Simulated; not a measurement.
# Cu3Sn: relaxing cell and atoms and elastic constants, part 2 of 2

The task, for Cu3Sn: 2 runs in a chain (relaxing cell and atoms and elastic constants).

DFT LDA, scalar-relativistic, plane waves, PAW. The steps go on from the part before.

## (3) Elastic constants

It takes the final geometry of step 2.

The input, input.yaml:

```yaml
crystal:
  lattice:
    - [4.1994588736, 0.0, 0.0]
    - [0.0, 5.3685127931, 0.0]
    - [0.0, 0.0, 4.7353078271]
  atoms:
    - { symbol: Cu, position: [0.5, 0.0, 0.2956135345] }
    - { symbol: Cu, position: [0.0, 0.5, 0.7043864655] }
    - { symbol: Cu, position: [0.0, 0.2465508143, 0.1539132782] }
    - { symbol: Cu, position: [0.0, 0.7534491857, 0.1539132782] }
    - { symbol: Cu, position: [0.5, 0.7465508143, 0.8460867218] }
    - { symbol: Cu, position: [0.5, 0.2534491857, 0.8460867218] }
    - { symbol: Sn, position: [0.0, 0.0, 0.6545032813] }
    - { symbol: Sn, position: [0.5, 0.5, 0.3454967187] }
scf:
  occupations: { method: gaussian, width: 0.1 }
output:
  eigenvalues: true
kpoints:
  mp_grid: { grid: [12, 10, 10] }
hamiltonian:
  xc: lda
elastic:
  mode: relaxed_ion
  amplitude: 0.005
  stencil: two_point
```

Started as:

```
$ dft run input.yaml --threads 8 --pin off --max-ram 24576MiB --backend cpu --events-out ev --progress --plain --runs-dir out
```

Log:

```text
Warning: RAYON_NUM_THREADS=8 ignored (pool sized by the plan → 8); use --threads N
Engine: dft, x86_64-unknown-linux-gnu
Pseudopotentials: kind: paw
Pseudopotential: Cu, paw, valence charge 19, recommended cutoff 420 eV (normal), Cu.paw
Pseudopotential: Sn, paw, valence charge 14, recommended cutoff 420 eV (normal), Sn.paw
Functional definition: SPW92
  exchange = slater_x
  correlation = pw_c
Crystal: 8 atoms, lattice volume = 106.757 Å³
Basis set: ecut = 420 eV, 2073 PW (Γ)
Bands: 86, of which v1, the nominal top of the filled ones, is band 71 counted from 1 (70 counted from 0)
Symmetry: 8 space group operations
Space group: Pmmn (ITA 59), of the structure as read, at distance tolerance 4.7e-5 Å
k-points: 252 of 1200
Non-local potential: Cu, projectors of the file, l = 0: 3, l = 1: 2, l = 2: 3, l = 3: 1
Non-local potential: Sn, projectors of the file, l = 0: 2, l = 1: 2, l = 2: 2, l = 3: 2
PAW form: soft (Blöchl's): semilocal exchange-correlation on the pseudo side does not see the compensation charge
PAW frozen core: Cu, regenerated for the run's functional, and the local potential with it (the file was generated under x = pbe(κ = 0.804, μ = 0.2195149727645171), c = pbe(β = 0.06672455060314922))
PAW frozen core: Sn, regenerated for the run's functional, and the local potential with it (the file was generated under x = pbe(κ = 0.804, μ = 0.2195149727645171), c = pbe(β = 0.06672455060314922))
PAW one-centre angular grid: Cu, 590 points (default); XC on 64 Gauss nodes
PAW one-centre angular grid: Sn, 590 points (default); XC on 64 Gauss nodes
Initial density: superposition of atomic densities (neutral atoms: chi_scale 0, normalization atom), corrected by the library's trained network
Initial wavefunctions: pseudopotential atomic-orbital guess
Functional: x = slater, c = lda
SCF iter   1: F=—  HF=-51093.444847 eV  |F-HF|=—  |Δ(HF+E_count)|=         —  Δρ=1.82e-2  dr2=1.60e-1  ethr=1.77e-3  ⟨swp⟩=5.2  Hψ=76420  notcnv=0  defer=846
preconditioner: auto → Kerker (q_TF=auto, 2.861 Å⁻¹)  [metal: Δε(μ)=0.009 eV  Ē_g=13.439 eV  σ=0.100 eV  W_gap=0.05  n_scr=38 (ndim 8)  ℏωp=34.8 eV  f_vac=0.000  D(μ)=1.92/eV (n_scr^D=10)]
SCF iter   2: F=—  HF=-51093.405789 eV  |F-HF|=—  |Δ(HF+E_count)|=   3.91e-2  Δρ=3.73e-3  dr2=6.71e-3  ethr=1.13e-4  ⟨swp⟩=2.0  Hψ=34875  notcnv=0  defer=2052
SCF iter   3: F=—  HF=-51093.403291 eV  |F-HF|=—  |Δ(HF+E_count)|=   2.50e-3  Δρ=2.72e-3  dr2=3.82e-3  ethr=4.73e-6  ⟨swp⟩=2.0  Hψ=31091  notcnv=0  defer=2052
SCF iter   4: F=—  HF=-51093.402174 eV  |F-HF|=—  |Δ(HF+E_count)|=   1.12e-3  Δρ=3.66e-4  dr2=1.84e-4  ethr=2.69e-6  ⟨swp⟩=2.2  Hψ=31489  notcnv=0  defer=2052
SCF iter   5: F=—  HF=-51093.402173 eV  |F-HF|=—  |Δ(HF+E_count)|=   1.35e-6  Δρ=1.68e-4  dr2=4.25e-5  ethr=1.30e-7  ⟨swp⟩=2.1  Hψ=28472  notcnv=0  defer=2052
SCF iter   6: F=—  HF=-51093.402160 eV  |F-HF|=—  |Δ(HF+E_count)|=   1.24e-5  Δρ=7.42e-5  dr2=3.77e-6  ethr=2.99e-8  ⟨swp⟩=2.1  Hψ=31306  notcnv=0  defer=2052
SCF iter   7: F=—  HF=-51093.402160 eV  |F-HF|=—  |Δ(HF+E_count)|=   9.22e-7  Δρ=4.60e-5  dr2=1.55e-6  ethr=2.66e-9  ⟨swp⟩=2.0  Hψ=36193  notcnv=0  defer=2052
SCF iter   8: F=—  HF=-51093.402159 eV  |F-HF|=—  |Δ(HF+E_count)|=   2.69e-7  Δρ=1.76e-5  dr2=3.60e-7  ethr=1.09e-9  ⟨swp⟩=2.0  Hψ=36449  notcnv=0  defer=2052
SCF iter   9: F=—  HF=-51093.402159 eV  |F-HF|=—  |Δ(HF+E_count)|=   9.54e-8  Δρ=3.06e-6  dr2=1.62e-8  ethr=2.53e-10  ⟨swp⟩=2.2  Hψ=31093  notcnv=0  defer=2052
SCF iter  10: F=—  HF=-51093.402159 eV  |F-HF|=—  |Δ(HF+E_count)|=   4.34e-9  Δρ=6.27e-7  dr2=7.21e-10  ethr=1.14e-11  ⟨swp⟩=2.0  Hψ=28519  notcnv=0  defer=2052
SCF iter  11: F=—  HF=-51093.402159 eV  |F-HF|=—  |Δ(HF+E_count)|=  2.55e-10  Δρ=3.82e-7  dr2=1.47e-10  ethr=5.07e-13 (applied; sched 1.00e-12)  ⟨swp⟩=2.0  Hψ=33372  notcnv=0  defer=2054
SCF iter  12: F=—  HF=-51093.402159 eV  |F-HF|=—  |Δ(HF+E_count)|=  4.37e-11  Δρ=1.21e-7  dr2=1.55e-11  ethr=1.04e-13 (applied; sched 1.00e-12)  ⟨swp⟩=3.0  Hψ=37990  notcnv=0  defer=2055
SCF iter  13: F=—  HF=-51093.402159 eV  |F-HF|=—  |Δ(HF+E_count)|=  1.46e-11  Δρ=3.03e-8  dr2=2.00e-12  ethr=1.09e-14 (applied; sched 1.00e-12)  ⟨swp⟩=2.0  Hψ=28282  notcnv=0  defer=2055
SCF iter  14: F=—  HF=-51093.402159 eV  |F-HF|=—  |Δ(HF+E_count)|=  1.46e-11  Δρ=1.01e-8  dr2=1.98e-13  ethr=1.41e-15 (applied; sched 1.00e-12)  ⟨swp⟩=2.0  Hψ=31464  notcnv=0  defer=2055
SCF iter  15: F=-51093.402159 eV  HF=-51093.402159 eV  |F-HF|=1.46e-11  |Δ(HF+E_count)|=    0.00e0  Δρ=4.04e-9  dr2=1.80e-14  ethr=1.00e-12  ⟨swp⟩=9.3  Hψ=96545  notcnv=0
SCF 1 converged in 15 iterations: F = -51093.402159 eV  dr2 = 1.80e-14
relax step   1: F+E_penalty+E_count = -51093.40215921 eV  Δ(F+E_penalty+E_count) = +0.000e0 eV  max|allowed force component| = 1.583e-4 eV/Å  Δτ_max = 0.0000 Å  (15 SCF iters, accepted)
[... from here on, the SCF cycles and remarks between the steps are left out, and one step in 2 is shown ...]
relax step   2: F+E_penalty+E_count = -51093.40215921 eV  Δ(F+E_penalty+E_count) = -6.628e-9 eV  max|allowed force component| = 1.253e-4 eV/Å  Δτ_max = 0.0000 Å  (11 SCF iters, accepted)
relax step   1: F+E_penalty+E_count = -51093.40012358 eV  Δ(F+E_penalty+E_count) = +0.000e0 eV  max|allowed force component| = 6.609e-3 eV/Å  Δτ_max = 0.0000 Å  (14 SCF iters, accepted)
relax step   3: F+E_penalty+E_count = -51093.40015820 eV  Δ(F+E_penalty+E_count) = -4.724e-6 eV  max|allowed force component| = 1.138e-3 eV/Å  Δτ_max = 0.0008 Å  (10 SCF iters, accepted)
relax step   5: F+E_penalty+E_count = -51093.40015849 eV  Δ(F+E_penalty+E_count) = -8.658e-10 eV  max|allowed force component| = 4.106e-6 eV/Å  Δτ_max = 0.0000 Å  (10 SCF iters, accepted)
relax step   2: F+E_penalty+E_count = -51093.40024986 eV  Δ(F+E_penalty+E_count) = -3.340e-5 eV  max|allowed force component| = 8.695e-4 eV/Å  Δτ_max = 0.0019 Å  (11 SCF iters, accepted)
relax step   4: F+E_penalty+E_count = -51093.40025040 eV  Δ(F+E_penalty+E_count) = -7.007e-9 eV  max|allowed force component| = 1.168e-5 eV/Å  Δτ_max = 0.0000 Å  (11 SCF iters, accepted)
relax step   2: F+E_penalty+E_count = -51093.40050602 eV  Δ(F+E_penalty+E_count) = -4.918e-5 eV  max|allowed force component| = 6.096e-3 eV/Å  Δτ_max = 0.0022 Å  (12 SCF iters, accepted)
relax step   4: F+E_penalty+E_count = -51093.40051169 eV  Δ(F+E_penalty+E_count) = -3.317e-7 eV  max|allowed force component| = 1.278e-4 eV/Å  Δτ_max = 0.0001 Å  (9 SCF iters, accepted)
relax step   1: F+E_penalty+E_count = -51093.40050283 eV  Δ(F+E_penalty+E_count) = +0.000e0 eV  max|allowed force component| = 1.167e-2 eV/Å  Δτ_max = 0.0000 Å  (15 SCF iters, accepted)
relax step   3: F+E_penalty+E_count = -51093.40055944 eV  Δ(F+E_penalty+E_count) = -2.895e-7 eV  max|allowed force component| = 6.037e-5 eV/Å  Δτ_max = 0.0002 Å  (9 SCF iters, accepted)
relax step   1: F+E_penalty+E_count = -51093.40037897 eV  Δ(F+E_penalty+E_count) = +0.000e0 eV  max|allowed force component| = 2.303e-2 eV/Å  Δτ_max = 0.0000 Å  (15 SCF iters, accepted)
relax step   3: F+E_penalty+E_count = -51093.40064268 eV  Δ(F+E_penalty+E_count) = -1.383e-6 eV  max|allowed force component| = 3.975e-3 eV/Å  Δτ_max = 0.0010 Å  (11 SCF iters, accepted)
relax step   1: F+E_penalty+E_count = -51093.40047529 eV  Δ(F+E_penalty+E_count) = +0.000e0 eV  max|allowed force component| = 2.245e-2 eV/Å  Δτ_max = 0.0000 Å  (15 SCF iters, accepted)
relax step   3: F+E_penalty+E_count = -51093.40073282 eV  Δ(F+E_penalty+E_count) = -4.195e-7 eV  max|allowed force component| = 7.962e-5 eV/Å  Δτ_max = 0.0003 Å  (9 SCF iters, accepted)
relax step   1: F+E_penalty+E_count = -51093.40169775 eV  Δ(F+E_penalty+E_count) = +0.000e0 eV  max|allowed force component| = 1.042e-2 eV/Å  Δτ_max = 0.0000 Å  (14 SCF iters, accepted)
relax step   3: F+E_penalty+E_count = -51093.40177970 eV  Δ(F+E_penalty+E_count) = -1.153e-5 eV  max|allowed force component| = 1.953e-3 eV/Å  Δτ_max = 0.0010 Å  (11 SCF iters, accepted)
relax step   5: F+E_penalty+E_count = -51093.40178061 eV  Δ(F+E_penalty+E_count) = -7.982e-9 eV  max|allowed force component| = 2.152e-5 eV/Å  Δτ_max = 0.0000 Å  (12 SCF iters, accepted)
relax step   2: F+E_penalty+E_count = -51093.40178053 eV  Δ(F+E_penalty+E_count) = -8.278e-5 eV  max|allowed force component| = 6.660e-4 eV/Å  Δτ_max = 0.0035 Å  (12 SCF iters, accepted)
relax step   4: F+E_penalty+E_count = -51093.40178061 eV  Δ(F+E_penalty+E_count) = -4.649e-9 eV  max|allowed force component| = 7.643e-6 eV/Å  Δτ_max = 0.0000 Å  (11 SCF iters, accepted)
relax step   2: F+E_penalty+E_count = -51093.40163971 eV  Δ(F+E_penalty+E_count) = -2.331e-6 eV  max|allowed force component| = 1.982e-3 eV/Å  Δτ_max = 0.0004 Å  (10 SCF iters, accepted)
relax step   4: F+E_penalty+E_count = -51093.40164035 eV  Δ(F+E_penalty+E_count) = -1.109e-8 eV  max|allowed force component| = 7.126e-6 eV/Å  Δτ_max = 0.0000 Å  (11 SCF iters, accepted)
relax step   2: F+E_penalty+E_count = -51093.40164033 eV  Δ(F+E_penalty+E_count) = -2.944e-6 eV  max|allowed force component| = 1.808e-4 eV/Å  Δτ_max = 0.0006 Å  (10 SCF iters, accepted)
relax step   1: F+E_penalty+E_count = -51093.40157432 eV  Δ(F+E_penalty+E_count) = +0.000e0 eV  max|allowed force component| = 5.051e-3 eV/Å  Δτ_max = 0.0000 Å  (13 SCF iters, accepted)
relax step   3: F+E_penalty+E_count = -51093.40158072 eV  Δ(F+E_penalty+E_count) = -4.262e-7 eV  max|allowed force component| = 7.214e-5 eV/Å  Δτ_max = 0.0002 Å  (8 SCF iters, accepted)
relax step   1: F+E_penalty+E_count = -51093.40157432 eV  Δ(F+E_penalty+E_count) = +0.000e0 eV  max|allowed force component| = 5.051e-3 eV/Å  Δτ_max = 0.0000 Å  (13 SCF iters, accepted)
relax step   3: F+E_penalty+E_count = -51093.40158072 eV  Δ(F+E_penalty+E_count) = -1.086e-8 eV  max|allowed force component| = 1.246e-5 eV/Å  Δτ_max = 0.0000 Å  (11 SCF iters, accepted)
[... 11 lines left out ...]
SCF 65 converged in 6 iterations: F = -51093.401581 eV  dr2 = 4.17e-21
SCF converged after 9 iterations
Free energy (F): -51093.402159 eV
Harris-Foulkes:  -51093.402159 eV  (|F-HF|=7.28e-12)
Internal energy: -51093.392721 eV  (E = F + TS)
E sigma→0 (E₀):  -51093.397440 eV
Entropy (-TS):   -0.009438 eV (-1.180 meV/atom)
Fermi energy:    17.164800 eV
--- Per-component energies (eV) ---
  E_band       = -2153.937634
  E_kinetic    = 2191.671112
  E_local      = -26964.343034  (includes V_loc(G=0)·N_el)
  E_nonlocal   = 2322.449409
  E_hartree    = 12322.072053
  E_xc         = -1296.402502
  E_vxc        = -896.112122  (∫ρ·V_xc dr)
  E_paw        = -17565.950670  (= ΣΔE_a)
  E_vpaw       = -3451.748342  (= ΣTr[D̂ρ^β])
  E_aug_tail   = 0.001245  (compensation charges beyond the density's cutoff)
  E_ewald      = -22106.438091
  E_core_change = 3.547757  (= ΣΔE_core)
  E_smearing   = -0.009438  (= −TS)
  E_closure    = 0.000000  (closes the sum)
  Σ components = -51093.402159   (vs F -51093.402159, Δ=0.00e0)
--- Forces (eV/Å), atoms counted from 1 ---
  atom   1  Cu     0.00000000     0.00000000     0.00001013
  atom   2  Cu     0.00000000     0.00000000    -0.00001013
  atom   3  Cu     0.00000000    -0.00000661     0.00001910
  atom   4  Cu     0.00000000     0.00000661     0.00001910
  atom   5  Cu     0.00000000    -0.00000661    -0.00001910
  atom   6  Cu     0.00000000     0.00000661    -0.00001910
  atom   7  Sn     0.00000000     0.00000000    -0.00003317
  atom   8  Sn     0.00000000     0.00000000     0.00003317
  max |Σ_I F_I| component: 8.67e-19 eV/Å
--- Stress (GPa, compression-positive) ---
        0.002205       0.000000       0.000000
        0.000000      -0.002346       0.000000
        0.000000       0.000000       0.008979
  P = ⅓ Tr σ = 0.0029 GPa (0.029 kbar)
--- Band table (eV; the first three rows and the last of 252) ---
[... 4 lines left out ...]
--- Elastic constants: 6 strain directions × 2 members + reference (group order 8) ---
  dense FFT box of the reference and of every strained cell: 30×40×32
  strains applied: 11, 22, 33, 23, 13, 12; error gains: componentwise 1.00 (the most a stress slope's error grows in a printed constant), spectral 1.00 (1 for all six strains in a standard setting)
  reference relaxed by the batch: 3 steps; max|allowed force component| 1.58e-4 eV/Å at the deck's positions, 3.32e-5 at the last accepted step, 3.32e-5 by the solve of record
  largest displacement 4.5e-5 Å; the constants are those of the deck's cell at these positions:
  atoms:
    - { symbol: Cu, position: [0.5, 1.9722243848030133e-23, 0.2956039420152957] }
    - { symbol: Cu, position: [-6.717976117611121e-38, 0.5, 0.7043960579847043] }
    - { symbol: Cu, position: [1.2316289548953721e-36, 0.2465488801087275, 0.15390855008574794] }
    - { symbol: Cu, position: [5.150448356835193e-37, 0.7534511198912724, 0.15390855008574794] }
    - { symbol: Cu, position: [0.5, 0.7465488801087274, 0.8460914499142521] }
    - { symbol: Cu, position: [0.5, 0.2534511198912725, 0.8460914499142521] }
    - { symbol: Sn, position: [-2.0153928352833363e-37, 1.9722243848030133e-23, 0.6544976741186578] }
    - { symbol: Sn, position: [0.5, 0.5, 0.3455023258813421] }
  C = ∂σ_k/∂η_j (tension-positive GPa; Voigt order 11 22 33 23 13 12):
       234.339    120.503    118.707      0.000      0.000      0.000
       120.588    194.555    105.017      0.000      0.000      0.000
       118.770    105.000    176.283      0.000      0.000      0.000
         0.000      0.000      0.000     44.501      0.000      0.000
         0.000      0.000      0.000      0.000     61.488      0.000
         0.000      0.000      0.000      0.000      0.000     69.155
  reference stress σ⁰ (GPa):     -0.002      0.002     -0.009     -0.000     -0.000     -0.000
  C* (energy form; C + prestress term) asymmetry max|C*_kj − C*_jk| = 8.945e-2 GPa — a small one proves nothing (zero by symmetry where the batch's group is 432, −43m or m−3m); a large one is finite-difference/SCF noise where every solve meets its electron count
  moduli (Voigt/Reuss/Hill, GPa): K = 143.75/140.17/141.96   G = 52.42/49.93/51.18   E = 137.06   ν = 0.339
  mechanically stable: yes (min eigenvalue of sym C = 44.50 GPa)
  strain η (Voigt 11):  stress-route row diagonal C_11 = 234.34 GPa, energy-path curvature d²(F+E_count+ΔE)/dδ²/Ω₀ = 234.32 GPa
         δ    σ_11 (GPa)             F (eV)   n_scf  n_hpsi   n_pw
    -5.000e-3      -1.2035      -51093.4001585       6  241846   2104   relax 5 steps, max|allowed force component| 4.11e-6 eV/Å
     5.000e-3       1.1399      -51093.4002504       6  241410   2124   relax 4 steps, max|allowed force component| 1.17e-5 eV/Å
  strain η (Voigt 22):  stress-route row diagonal C_22 = 194.55 GPa, energy-path curvature d²(F+E_count+ΔE)/dδ²/Ω₀ = 194.54 GPa
         δ    σ_22 (GPa)             F (eV)   n_scf  n_hpsi   n_pw
    -5.000e-3      -1.0009      -51093.4005117       6  242192   2112   relax 5 steps, max|allowed force component| 1.23e-5 eV/Å
     5.000e-3       0.9446      -51093.4005594       6  241163   2128   relax 4 steps, max|allowed force component| 5.32e-6 eV/Å
  strain η (Voigt 33):  stress-route row diagonal C_33 = 176.28 GPa, energy-path curvature d²(F+E_count+ΔE)/dδ²/Ω₀ = 176.28 GPa
         δ    σ_33 (GPa)             F (eV)   n_scf  n_hpsi   n_pw
    -5.000e-3      -0.9072      -51093.4006447       6  241359   2112   relax 4 steps, max|allowed force component| 2.17e-5 eV/Å
     5.000e-3       0.8556      -51093.4007328       6  241060   2136   relax 4 steps, max|allowed force component| 2.67e-5 eV/Å
  strain η (Voigt 23):  stress-route row diagonal C_44 = 44.50 GPa, energy-path curvature d²(F+E_count+ΔE)/dδ²/Ω₀ = 44.58 GPa
         δ    σ_23 (GPa)             F (eV)   n_scf  n_hpsi   n_pw
    -5.000e-3      -0.2225      -51093.4017806       6  350191   2120   relax 5 steps, max|allowed force component| 2.15e-5 eV/Å
     5.000e-3       0.2225      -51093.4017806       6  350250   2120   relax 4 steps, max|allowed force component| 7.64e-6 eV/Å
  strain η (Voigt 13):  stress-route row diagonal C_55 = 61.49 GPa, energy-path curvature d²(F+E_count+ΔE)/dδ²/Ω₀ = 61.48 GPa
         δ    σ_13 (GPa)             F (eV)   n_scf  n_hpsi   n_pw
    -5.000e-3      -0.3074      -51093.4016404       6  352671   2118   relax 4 steps, max|allowed force component| 7.13e-6 eV/Å
     5.000e-3       0.3074      -51093.4016403       6  352684   2118   relax 3 steps, max|allowed force component| 3.29e-5 eV/Å
  strain η (Voigt 12):  stress-route row diagonal C_66 = 69.15 GPa, energy-path curvature d²(F+E_count+ΔE)/dδ²/Ω₀ = 69.17 GPa
         δ    σ_12 (GPa)             F (eV)   n_scf  n_hpsi   n_pw
    -5.000e-3      -0.3458      -51093.4015807       6  352596   2116   relax 4 steps, max|allowed force component| 2.46e-5 eV/Å
     5.000e-3       0.3458      -51093.4015807       6  352708   2116   relax 3 steps, max|allowed force component| 1.25e-5 eV/Å
```

It took 10 min on 8 threads of AMD EPYC 9R45 (Zen 5), shared host; peak memory 3.2 GiB.

Derived from the tensor and the density, 9.623 g/cm³, with v_l = √((B+4G/3)/ρ), v_t = √(G/ρ), v_m = [(2/v_t³+1/v_l³)/3]^(−1/3) and Θ = (ħ/k_B)·v_m·(6π²n/V)^(1/3):

| quantity | value |
| --- | --- |
| bulk modulus B | 142.0 GPa |
| shear modulus G | 51.2 GPa |
| B/G | 2.77 |
| universal anisotropy index | 0.27 |
| sound speeds v_l, v_t | 4674, 2306 m/s |
| Debye temperature Θ | 325 K |

Young's modulus by Cartesian direction:

```
direction  E (GPa)
(1, 0, 0)      136
(0, 1, 0)      116
(0, 0, 1)      102
(1, 1, 0)      161
(1, 0, 1)      149
(0, 1, 1)      116
(1, 1, 1)      149
```

## (4) The runs side by side

The summary covers parts 1 to 2.

| step | volume (Å³/atom) | pressure (GPa) | energy (eV) | gap on the mesh (eV) | time |
| --- | --- | --- | --- | --- | --- |
| 2 | 13.34 | 0.0 | -51093.397 | 0.00 | 73 s |

| quantity | value |
| --- | --- |
| relaxed cell, step 2 | a = 4.199 Å, b = 5.369 Å, c = 4.735 Å, α = 90.00°, β = 90.00°, γ = 90.00° |
| C11, C12, C44 (relaxed-ion) | 234, 120, 44 GPa |
| C33, C13, C66 (relaxed-ion) | 176, 119, 69 GPa |
| B, G, E (Hill) (relaxed-ion) | 142, 51, 137 GPa |
| Poisson ratio (relaxed-ion) | 0.34 |
| Debye temperature | 325 K |

In words: It is stable against strain: the least eigenvalue of C is 45 GPa. By Pugh's rule of thumb B/G = 2.77 (over 1.75) points to a ductile solid; Young's modulus ranges from about 102 to 162 GPa with direction.
